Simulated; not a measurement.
# VSeS3: one candidate of a structure search

Aim: relax a trial structure of VSeS3 and see where it ends.

Program: an electronic-structure code. Level of theory: DFT PBE, scalar-relativistic, plane waves, PAW. These are calculated values, not measurements.

### 1 The structure to begin with

Symmetry: Pm-3m, No. 221, cubic system. The conventional cell has a = 4.701 Å, b = 4.701 Å, c = 4.701 Å, α = 90.00°, β = 90.00°, γ = 90.00°. V (site symmetry m-3m) has 12 S at 3.32 Å in its first shell of neighbours. Se (site symmetry m-3m) is surrounded by 6 S at 2.35 Å. S (site symmetry 4/mmm) has 2 Se at 2.35 Å and 4 V at 3.32 Å and 8 S at 3.32 Å in its first shell of neighbours.

Structure file:

```cif
data_structure
_symmetry_space_group_name_H-M 'P 1'
_symmetry_Int_Tables_number 1
_cell_length_a 4.7013
_cell_length_b 4.7013
_cell_length_c 4.7013
_cell_angle_alpha 90.000
_cell_angle_beta 90.000
_cell_angle_gamma 90.000
_cell_volume 103.91
loop_
_atom_site_label
_atom_site_type_symbol
_atom_site_fract_x
_atom_site_fract_y
_atom_site_fract_z
_atom_site_occupancy
V1 V 0.50000 0.50000 0.50000 1
Se1 Se 0.00000 0.00000 0.00000 1
S1 S 0.00000 0.50000 0.00000 1
S2 S 0.00000 0.00000 0.50000 1
S3 S 0.50000 0.00000 0.00000 1
```

A structure generator made this guess: species swapped into a database cell of SrHfO3 (Pm-3m, No. 221), with V on the Sr sites, Se on the Hf sites and S on the O sites. Lengths come from tabulated atomic sizes and are only a guess.

### 2 A first look at the guess

Contents of input.yaml:

```yaml
crystal:
  lattice:
    - [4.70126971, 0.0, 0.0]
    - [0.0, 4.70126971, 0.0]
    - [0.0, 0.0, 4.70126971]
  atoms:
    - { symbol: V, position: [0.5, 0.5, 0.5], spin: 2.0 }
    - { symbol: Se, position: [0.0, 0.0, 0.0] }
    - { symbol: S, position: [0.0, 0.5, 0.0] }
    - { symbol: S, position: [0.0, 0.0, 0.5] }
    - { symbol: S, position: [0.5, 0.0, 0.0] }
basis:
  ecutwfc: 420
kpoints:
  mp_grid: { grid: [4, 4, 4] }
hamiltonian:
  xc: pbe
scf:
  occupations: { method: gaussian, width: 0.1 }
  lower_state_search: "off"
output:
  forces: true
  stress: true
  eigenvalues: true
  populations: true
magnetization:
  spin_polarized: true
```

The run is started by

```bash
$ dft run input.yaml --threads 1 --pin off --max-ram 2560MiB --backend cpu --events-out ev --progress --plain --runs-dir out
```

Output (excerpt; [...] marks lines left out):

```text
[...]
SCF converged after 20 iterations
Magnetization: 2.5898 μB (24.7949 up, 22.2051 down)
Absolute magnetization: 3.9876 μB (∫|ρ↑−ρ↓|, with the PAW one-centre terms)
Spin contamination: 0.4789 ħ² per cell (⟨S²⟩ above its minimum at these occupations)
Per-site moments (μB) at R_I (Å): [(2.9688353306834845, 1.3712736230027645), (0.062360845359251404, 0.9696368776875), (-0.17070023627179096, 0.9696368776875), (-0.17070023627179046, 0.9696368776875), (-0.17070023627179035, 0.9696368776875)]
Free energy (F): -11083.724386 eV
[...]
E sigma→0 (E₀):  -11083.704301 eV
Entropy (-TS):   -0.040169 eV (-8.034 meV/atom)
Fermi energy:    7.508844 eV
[...]
  atom   2  Se    -0.00000000     0.00000000    -0.00000000
  atom   3  S      0.00000000     0.00000000    -0.00000000
  atom   4  S      0.00000000     0.00000000     0.00000000
  atom   5  S      0.00000000    -0.00000000    -0.00000000
[...]
--- Stress (GPa, compression-positive) ---
        1.659911       0.000000       0.000000
       -0.000000       1.659911       0.000000
        0.000000       0.000000       1.659911
  P = ⅓ Tr σ = 1.6599 GPa (16.599 kbar)
--- Band table (eV; the first three rows and the last of 20) ---
[...]
--- Löwdin populations: 5 sites ---
  site symbol       q [e]    m [muB]
     0      V     12.0674     3.2361
     1     Se     15.3885     0.0942
     2      S      6.3861    -0.2602
     3      S      6.3861    -0.2602
     4      S      6.3861    -0.2602
  spilling = 0.008208 (of n_electrons = 47.000000)
```

It took 10 s on 1 thread of Arm Neoverse V1, shared host; peak memory 0.39 GiB.

By site:

| atom | moment in the atom's sphere (μB) | Löwdin electrons |
| --- | --- | --- |
| V1 | 2.97 | 12.07 |
| Se2 | 0.06 | 15.39 |
| S3 | -0.17 | 6.39 |
| S4 | -0.17 | 6.39 |
| S5 | -0.17 | 6.39 |

The Löwdin counts miss 0.39 of the 47 electrons, which the atomic orbitals do not span, so they are no charges.

From the probe: pressure 1.7 GPa, largest force 0.00 eV/Å, gap on this mesh none (metal). The relaxation goes to the converged mesh at once.

[end of part 1 of 2]
